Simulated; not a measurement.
The system is MgCu2S2.

```
Cu S Mg
1.0
     1.94030    1.12023    6.78632
    -1.94030    1.12023    6.78632
     0.00000   -2.24046    6.78632
Cu S Mg
2 2 1
Direct
  0.15670 0.15670 0.15670
  0.60758 0.60758 0.60758
  0.49557 0.49557 0.49557
  0.98675 0.98675 0.98675
  0.37761 0.37761 0.37761
```

The cell comes from a database or a generator and needn't be the stable form of this composition.

* Program: an electronic-structure code
* Task: single point
* Functional: PBE
* Potentials or basis: built-in PAW
* Cutoff: 420 eV (not typed: the program's choice for these potentials)
* k mesh: 8 × 8 × 8
* Occupations: fermi-dirac, width 0.05 eV
* Spin: no spin polarisation

On this cell: pressure 0.6 GPa; largest force 0.052 eV/Å; band gap on the k mesh none (metal or under the smearing width).

The same run follows on a disturbed copy (atoms moved at random, drawn with an rms of 0.05 Å):

```
CELL_PARAMETERS angstrom
1.94030 1.12023 6.78632
-1.94030 1.12023 6.78632
0.00000 -2.24046 6.78632
ATOMIC_POSITIONS crystal
Cu 0.14862 0.15278 0.16506
Cu 0.60521 0.61600 0.59881
S 0.48334 0.50495 0.50179
S 0.98912 0.97940 0.98952
Mg 0.38386 0.37601 0.36829
```

Q: What changes?

A: The energy (extrapolated to zero smearing) moves by +4.0 meV/atom; pressure 0.7 GPa; largest force 0.567 eV/Å; band gap on the k mesh none (metal or under the smearing width).

Forces on the atoms (eV/Å):
```
Cu  -0.215  0.101  0.074
Cu   0.035 -0.006  0.124
S    0.227 -0.119 -0.505
S   -0.048  0.126  0.011
Mg   0.001 -0.101  0.297
```

Stress tensor (GPa, compression positive):
```
 1.03 -0.45 -0.04
-0.45  0.41 -0.15
-0.04 -0.15  0.54
```

Caveats: the run has no spin polarisation.

Of two timed runs behind this (PBE single point; inputs of 5 atoms), the shorter took 4.3 s of wall time and the longer 16 s, on 2 threads of AMD EPYC 9R45 (Zen 5). Launch command: `dft run input.yaml --threads 2 --pin off --max-ram 5120MiB --backend cpu --events-out ev --progress --plain --runs-dir out`. The hosts were shared, and the program was a development build.
